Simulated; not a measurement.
# Ge₂− (doublet): PBE, r2SCAN, PBE0, B3LYP, wB97M-V, B2PLYP, RPA-PBE over vertical spin and charge gaps, aug-cc-pVTZ

How well do these functionals follow the top wave-function level for Ge₂− (doublet) over vertical spin and charge gaps?

Program: an electronic-structure code, Gaussian basis. Level of theory: aug-cc-pVTZ, all electrons in the functionals, frozen cores in the correlation of double hybrids and RPA. These are calculated values, not measurements.

The runs, in order: PBE, r2SCAN, PBE0, B3LYP, wB97M-V, B2PLYP, RPA-PBE, at charge -1, doublet; charge -1, quartet; charge 0, singlet; charge 0, triplet (not every functional at every point).

6 further runs of the same task are left out: 1 that didn't finish, 5 set aside as unsound or not needed.

## 1. The system

The geometry is a PBE0/def2-TZVPD stationary point (not a proven minimum). No spin-orbit coupling is included. The filled d shell of Ge may be among the frozen orbitals whatever the setting's name suggests; the logs give the count.

2 atoms, charge -1, spin multiplicity 2.

Atoms are counted from 1 here; the program's logs count them from 0.

Bond lengths: Ge1–Ge2 2.282 Å.

No dispersion term is added; wB97M-V holds VV10 nonlocal correlation. B3LYP takes the VWN-RPA correlation.

The geometry shown and the zero of energy belong to the point charge -1, doublet. The yardstick, UCCSD(T), and other wave-function levels (R restricted, U unrestricted, valence and pair active spaces) come from earlier runs.

## 2. PBE, charge -1, doublet

Contents of in.yaml:

```yaml
crystal:
  periodic: [false, false, false]
  atoms:
    - {symbol: Ge, position_ang: [0.000000, 0.000000, 0.000000]}
    - {symbol: Ge, position_ang: [0.000000, 0.000000, 2.281800]}
basis:
  gaussian: {orbitals: aug-cc-pVTZ}
total_charge: -1
magnetization: {spin_polarized: true, initial_magnetization: 1}
hamiltonian: {xc: {name: PBE}}
output: {orbitals: {seedname: orbitals}}
```

Run with:

```console
dft run in.yaml --threads 2 --pin off --events-out ev --progress --plain --max-ram 24576MiB --backend cuda --devices 0, --max-vram 18GiB
```

The log of the run, cut to the lines that bear on the results:

```text
Functional definition: PBE
  name "PBE"
  cite "Perdew, Burke & Ernzerhof, Phys. Rev. Lett. 77, 3865 (1996) doi:10.1103/PhysRevLett.77.3865"
  parent pbe
[...]
870 factors; their error is unknown
[...]
mean field -113021.64618666 eV, -4153.4688885366 hartree, gradient 6.7e-6 eV, S^2 0.753943; 10 other end points of the search recorded, 0 dependent functions left out
reference -113021.64622139 eV, -4153.4688898127 hartree; 33, 32 occupied and 85, 86 virtual orbitals, 870 factors
Total energy: -113021.64622139 eV, -4153.4688898127 hartree
```

Run time: 12 s. Hardware: 1 × H100 (card shared with other runs) with 2 threads of AMD EPYC 7R13, shared host; peak host memory 0.76 GiB.

From the report: ⟨S²⟩ of the determinant 0.754 (pure doublet: 0.75).

## 3. PBE, charge -1, quartet

Changes to in.yaml since step 2:

```diff
@@ -8,3 +8,3 @@
 total_charge: -1
-magnetization: {spin_polarized: true, initial_magnetization: 1}
+magnetization: {spin_polarized: true, initial_magnetization: 3}
 hamiltonian: {xc: {name: PBE}}
```

Launched as before.

The log of the run, cut to the lines that bear on the results:

```text
Functional definition: PBE
  name "PBE"
  cite "Perdew, Burke & Ernzerhof, Phys. Rev. Lett. 77, 3865 (1996) doi:10.1103/PhysRevLett.77.3865"
  parent pbe
[...]
870 factors; their error is unknown
[...]
mean field -113020.12984254 eV, -4153.4131639178 hartree, gradient 1.9e-6 eV, S^2 3.755781; 16 other end points of the search recorded, 0 dependent functions left out
reference -113020.12987811 eV, -4153.4131652250 hartree; 34, 31 occupied and 84, 87 virtual orbitals, 870 factors
Total energy: -113020.12987811 eV, -4153.4131652250 hartree
```

Run time: 11 s. Hardware: 1 × H100 (card shared with other runs) with 2 threads of AMD EPYC 7R13, shared host; peak host memory 0.76 GiB.

From the report: ⟨S²⟩ of the determinant 3.756 (pure quartet: 3.75).

From charge -1, doublet: +146.3 kJ/mol.

## 4. PBE, charge 0, singlet

Changes to in.yaml since step 3:

```diff
@@ -7,4 +7,3 @@
   gaussian: {orbitals: aug-cc-pVTZ}
-total_charge: -1
-magnetization: {spin_polarized: true, initial_magnetization: 3}
+magnetization: {spin_polarized: true, initial_magnetization: 0}
 hamiltonian: {xc: {name: PBE}}
```

Run with:

```console
dft run in.yaml --threads 1 --pin off --events-out ev --progress --plain --max-ram 4096MiB --backend cpu
```

The log of the run, cut to the lines that bear on the results:

```text
Functional definition: PBE
  name "PBE"
  cite "Perdew, Burke & Ernzerhof, Phys. Rev. Lett. 77, 3865 (1996) doi:10.1103/PhysRevLett.77.3865"
  parent pbe
[...]
870 factors; their error is unknown
[...]
mean field -113019.44466746 eV, -4153.3879841980 hartree, gradient 6.0e-6 eV, S^2 1.007970; 24 other end points of the search recorded, 0 dependent functions left out
reference -113019.44470905 eV, -4153.3879857264 hartree; 32, 32 occupied and 86, 86 virtual orbitals, 870 factors
Total energy: -113019.44470905 eV, -4153.3879857264 hartree
```

Wall time 96 s (1 thread of AMD EPYC 7R13, shared host); peak memory 0.3 GiB.

From the report: ⟨S²⟩ of the determinant 1.008 (pure singlet: 0.00). The determinant is far from a pure spin state, so its energy mixes those of several spin states (harmless only where they are near-degenerate, as at dissociation).

From charge -1, doublet: +212.4 kJ/mol.

## 5. PBE, charge 0, triplet

Changes to in.yaml since step 4:

```diff
@@ -7,3 +7,3 @@
   gaussian: {orbitals: aug-cc-pVTZ}
-magnetization: {spin_polarized: true, initial_magnetization: 0}
+magnetization: {spin_polarized: true, initial_magnetization: 2}
 hamiltonian: {xc: {name: PBE}}
```

Run with:

```console
dft run in.yaml --threads 2 --pin off --events-out ev --progress --plain --max-ram 24576MiB --backend cuda --devices 0, --max-vram 18GiB
```

The log of the run, cut to the lines that bear on the results:

```text
Functional definition: PBE
  name "PBE"
  cite "Perdew, Burke & Ernzerhof, Phys. Rev. Lett. 77, 3865 (1996) doi:10.1103/PhysRevLett.77.3865"
  parent pbe
[...]
870 factors; their error is unknown
[...]
mean field -113019.63733821 eV, -4153.3950647177 hartree, gradient 2.4e-6 eV, S^2 2.004679; 9 other end points of the search recorded, 0 dependent functions left out
reference -113019.63738029 eV, -4153.3950662639 hartree; 33, 31 occupied and 85, 87 virtual orbitals, 870 factors
Total energy: -113019.63738029 eV, -4153.3950662639 hartree
```

It took 9.5 s on 1 × H100 (card shared with other runs) with 2 threads of AMD EPYC 7R13, shared host; peak host memory 0.77 GiB.

From the report: ⟨S²⟩ of the determinant 2.005 (pure triplet: 2.00).

From charge -1, doublet: +193.8 kJ/mol.

## 6. r2SCAN, charge -1, doublet

Contents of in.yaml:

```yaml
crystal:
  periodic: [false, false, false]
  atoms:
    - {symbol: Ge, position_ang: [0.000000, 0.000000, 0.000000]}
    - {symbol: Ge, position_ang: [0.000000, 0.000000, 2.281800]}
basis:
  gaussian: {orbitals: aug-cc-pVTZ}
total_charge: -1
magnetization: {spin_polarized: true, initial_magnetization: 1}
hamiltonian: {xc: {name: r2SCAN}}
```

The command is unchanged.

The log of the run, cut to the lines that bear on the results:

```text
Functional definition: r2SCAN
  name "r2SCAN"
  cite "Furness, Kaplan, Ning, Perdew & Sun, J. Phys. Chem. Lett. 11, 8208 (2020) doi:10.1021/acs.jpclett.0c02405"
  cite "Furness, Kaplan, Ning, Perdew & Sun, J. Phys. Chem. Lett. 11, 9248 (2020) doi:10.1021/acs.jpclett.0c03077"
  parent r2scan
[...]
870 factors; their error is unknown
[...]
mean field -113038.02717636 eV, -4154.0708788045 hartree, gradient 2.5e-6 eV, S^2 0.756170; 8 other end points of the search recorded, 0 dependent functions left out
reference -113038.02723693 eV, -4154.0708810305 hartree; 33, 32 occupied and 85, 86 virtual orbitals, 870 factors
Total energy: -113038.02723693 eV, -4154.0708810305 hartree
```

Run time: 19 s. Hardware: 1 × H100 (card shared with other runs) with 2 threads of AMD EPYC 7R13, shared host; peak host memory 0.8 GiB.

From the report: ⟨S²⟩ of the determinant 0.756 (pure doublet: 0.75).

## 7. r2SCAN, charge -1, quartet

Changes to in.yaml since step 6:

```diff
@@ -8,3 +8,3 @@
 total_charge: -1
-magnetization: {spin_polarized: true, initial_magnetization: 1}
+magnetization: {spin_polarized: true, initial_magnetization: 3}
 hamiltonian: {xc: {name: r2SCAN}}
```

Same command.

The log of the run, cut to the lines that bear on the results:

```text
Functional definition: r2SCAN
  name "r2SCAN"
  cite "Furness, Kaplan, Ning, Perdew & Sun, J. Phys. Chem. Lett. 11, 8208 (2020) doi:10.1021/acs.jpclett.0c02405"
  cite "Furness, Kaplan, Ning, Perdew & Sun, J. Phys. Chem. Lett. 11, 9248 (2020) doi:10.1021/acs.jpclett.0c03077"
  parent r2scan
[...]
870 factors; their error is unknown
[...]
mean field -113036.59873039 eV, -4154.0183843833 hartree, gradient 4.2e-6 eV, S^2 3.762076; 13 other end points of the search recorded, 0 dependent functions left out
reference -113036.59878939 eV, -4154.0183865515 hartree; 34, 31 occupied and 84, 87 virtual orbitals, 870 factors
Total energy: -113036.59878939 eV, -4154.0183865515 hartree
```

It took 9 s on 1 × H100 (card shared with other runs) with 2 threads of AMD EPYC 7R13, shared host; peak host memory 0.79 GiB.

From the report: ⟨S²⟩ of the determinant 3.762 (pure quartet: 3.75).

From charge -1, doublet: +137.8 kJ/mol.

## 8. r2SCAN, charge 0, singlet

Changes to in.yaml since step 7:

```diff
@@ -7,4 +7,4 @@
   gaussian: {orbitals: aug-cc-pVTZ}
-total_charge: -1
-magnetization: {spin_polarized: true, initial_magnetization: 3}
+magnetization: {spin_polarized: true, initial_magnetization: 0}
 hamiltonian: {xc: {name: r2SCAN}}
+output: {forces: true}
```

Run with:

```console
dft run in.yaml --threads 1 --pin off --events-out ev --progress --plain --max-ram 4096MiB --backend cpu
```

The log of the run, cut to the lines that bear on the results:

```text
Functional definition: r2SCAN
  name "r2SCAN"
  cite "Furness, Kaplan, Ning, Perdew & Sun, J. Phys. Chem. Lett. 11, 8208 (2020) doi:10.1021/acs.jpclett.0c02405"
  cite "Furness, Kaplan, Ning, Perdew & Sun, J. Phys. Chem. Lett. 11, 9248 (2020) doi:10.1021/acs.jpclett.0c03077"
  parent r2scan
[...]
870 factors; their error is unknown
[...]
mean field -113035.86861254 eV, -4153.9915530471 hartree, gradient 1.3e-8 eV, S^2 1.017919; 20 other end points of the search recorded, 0 dependent functions left out
[...]
reference -113035.86862834 eV, -4153.9915536277 hartree; 32, 32 occupied and 86, 86 virtual orbitals, 870 factors
Total energy: -113035.86862834 eV, -4153.9915536277 hartree
Atom 0 at     0.000000     0.000000     0.000000 Å, force    -0.000000    -0.000000    -1.185145 eV/Å
Atom 1 at     0.000000     0.000000     2.281800 Å, force     0.000000     0.000000     1.185145 eV/Å
Dipole moment:    -0.123187    -0.000142    -0.000000 e Å
```

Run time: 3.3 min. Hardware: 1 thread of AMD EPYC 7R13, shared host; peak memory 0.35 GiB.

From the report: ⟨S²⟩ of the determinant 1.018 (pure singlet: 0.00). The determinant is far from a pure spin state, so its energy mixes those of several spin states (harmless only where they are near-degenerate, as at dissociation).

From charge -1, doublet: +208.3 kJ/mol.

## 9. r2SCAN, charge 0, triplet

Changes to in.yaml since step 8:

```diff
@@ -7,3 +7,3 @@
   gaussian: {orbitals: aug-cc-pVTZ}
-magnetization: {spin_polarized: true, initial_magnetization: 0}
+magnetization: {spin_polarized: true, initial_magnetization: 2}
 hamiltonian: {xc: {name: r2SCAN}}
```

Run with:

```console
dft run in.yaml --threads 2 --pin off --events-out ev --progress --plain --max-ram 24576MiB --backend cuda --devices 0, --max-vram 18GiB
```

The log of the run, cut to the lines that bear on the results:

```text
Functional definition: r2SCAN
  name "r2SCAN"
  cite "Furness, Kaplan, Ning, Perdew & Sun, J. Phys. Chem. Lett. 11, 8208 (2020) doi:10.1021/acs.jpclett.0c02405"
  cite "Furness, Kaplan, Ning, Perdew & Sun, J. Phys. Chem. Lett. 11, 9248 (2020) doi:10.1021/acs.jpclett.0c03077"
  parent r2scan
[...]
870 factors; their error is unknown
[...]
mean field -113036.00209043 eV, -4153.9964582691 hartree, gradient 3.9e-8 eV, S^2 2.009445; 10 other end points of the search recorded, 0 dependent functions left out
[...]
reference -113036.00210646 eV, -4153.9964588582 hartree; 33, 31 occupied and 85, 87 virtual orbitals, 870 factors
Total energy: -113036.00210646 eV, -4153.9964588582 hartree
Atom 0 at     0.000000     0.000000     0.000000 Å, force    -0.000000     0.000000    -1.281287 eV/Å
Atom 1 at     0.000000     0.000000     2.281800 Å, force    -0.000000    -0.000000     1.281287 eV/Å
Dipole moment:     0.053769    -0.069663    -0.000000 e Å
```

Run time: 15 s. Hardware: 1 × H100 (card shared with other runs) with 2 threads of AMD EPYC 7R13, shared host; peak host memory 0.8 GiB.

From the report: ⟨S²⟩ of the determinant 2.009 (pure triplet: 2.00).

From charge -1, doublet: +195.4 kJ/mol.

## 10. PBE0, charge -1, doublet

Contents of in.yaml:

```yaml
crystal:
  periodic: [false, false, false]
  atoms:
    - {symbol: Ge, position_ang: [0.000000, 0.000000, 0.000000]}
    - {symbol: Ge, position_ang: [0.000000, 0.000000, 2.281800]}
basis:
  gaussian: {orbitals: aug-cc-pVTZ}
total_charge: -1
magnetization: {spin_polarized: true, initial_magnetization: 1}
hamiltonian: {xc: {name: PBE0}}
output: {orbitals: {seedname: orbitals}}
```

Same command.

The log of the run, cut to the lines that bear on the results:

```text
Functional definition: PBE0
  name "PBE0"
  cite "Adamo & Barone, J. Chem. Phys. 110, 6158 (1999) doi:10.1063/1.478522"
  cite "Perdew, Burke & Ernzerhof, Phys. Rev. Lett. 77, 3865 (1996) doi:10.1103/PhysRevLett.77.3865"
  parent pbe
[...]
762 factors; integrals over basis functions are off by at most 6.3e-4 eV
[...]
mean field -113024.31778384 eV, -4153.5670679221 hartree, gradient 7.9e-7 eV, S^2 0.753691; 8 other end points of the search recorded, 0 dependent functions left out
reference -113024.31781110 eV, -4153.5670689237 hartree; 33, 32 occupied and 85, 86 virtual orbitals, 762 factors
Total energy: -113024.31781110 eV, -4153.5670689237 hartree
```

Wall time 18 s (1 × H100 (card shared with other runs) with 2 threads of AMD EPYC 7R13, shared host); peak host memory 0.76 GiB.

From the report: ⟨S²⟩ of the determinant 0.754 (pure doublet: 0.75).

## 11. PBE0, charge -1, quartet

Changes to in.yaml since step 10:

```diff
@@ -8,3 +8,3 @@
 total_charge: -1
-magnetization: {spin_polarized: true, initial_magnetization: 1}
+magnetization: {spin_polarized: true, initial_magnetization: 3}
 hamiltonian: {xc: {name: PBE0}}
```

Launched as before.

The log of the run, cut to the lines that bear on the results:

```text
Functional definition: PBE0
  name "PBE0"
  cite "Adamo & Barone, J. Chem. Phys. 110, 6158 (1999) doi:10.1063/1.478522"
  cite "Perdew, Burke & Ernzerhof, Phys. Rev. Lett. 77, 3865 (1996) doi:10.1103/PhysRevLett.77.3865"
  parent pbe
[...]
762 factors; integrals over basis functions are off by at most 6.3e-4 eV
[...]
mean field -113022.85729147 eV, -4153.5133958172 hartree, gradient 5.9e-6 eV, S^2 3.761197; 16 other end points of the search recorded, 0 dependent functions left out
reference -113022.85731985 eV, -4153.5133968604 hartree; 34, 31 occupied and 84, 87 virtual orbitals, 762 factors
Total energy: -113022.85731985 eV, -4153.5133968604 hartree
```

Wall time 8.5 s (1 × H100 (card shared with other runs) with 2 threads of AMD EPYC 7R13, shared host); peak host memory 0.75 GiB.

From the report: ⟨S²⟩ of the determinant 3.761 (pure quartet: 3.75).

From charge -1, doublet: +140.9 kJ/mol.

## 12. PBE0, charge 0, singlet

Contents of in.yaml:

```yaml
crystal:
  periodic: [false, false, false]
  atoms:
    - {symbol: Ge, position_ang: [0.000000, 0.000000, 0.000000]}
    - {symbol: Ge, position_ang: [0.000000, 0.000000, 2.281800]}
basis:
  gaussian: {orbitals: aug-cc-pVTZ}
magnetization: {spin_polarized: true, initial_magnetization: 0}
hamiltonian: {xc: {name: PBE0}}
output: {forces: true, orbitals: {seedname: orbitals}}
```

Run with:

```console
dft run in.yaml --threads 1 --pin off --events-out ev --progress --plain --max-ram 4096MiB --backend cpu
```

The log of the run, cut to the lines that bear on the results:

```text
Functional definition: PBE0
  name "PBE0"
  cite "Adamo & Barone, J. Chem. Phys. 110, 6158 (1999) doi:10.1063/1.478522"
  cite "Perdew, Burke & Ernzerhof, Phys. Rev. Lett. 77, 3865 (1996) doi:10.1103/PhysRevLett.77.3865"
  parent pbe
[...]
762 factors; integrals over basis functions are off by at most 6.3e-4 eV
[...]
mean field -113022.17190161 eV, -4153.4882082046 hartree, gradient 1.8e-6 eV, S^2 1.007203; 16 other end points of the search recorded, 0 dependent functions left out
[...]
reference -113022.17193037 eV, -4153.4882092616 hartree; 32, 32 occupied and 86, 86 virtual orbitals, 762 factors
Total energy: -113022.17193037 eV, -4153.4882092616 hartree
Atom 0 at     0.000000     0.000000     0.000000 Å, force     0.000000    -0.000000    -1.509415 eV/Å
Atom 1 at     0.000000     0.000000     2.281800 Å, force    -0.000000    -0.000000     1.509415 eV/Å
Dipole moment:    -0.000000    -0.000000     0.000000 e Å
```

Run time: 87 s. Hardware: 1 thread of AMD EPYC 7R13, shared host; peak memory 0.41 GiB.

From the report: ⟨S²⟩ of the determinant 1.007 (pure singlet: 0.00). The determinant is far from a pure spin state, so its energy mixes those of several spin states (harmless only where they are near-degenerate, as at dissociation).

From charge -1, doublet: +207.0 kJ/mol.

[end of part 1 of 3]
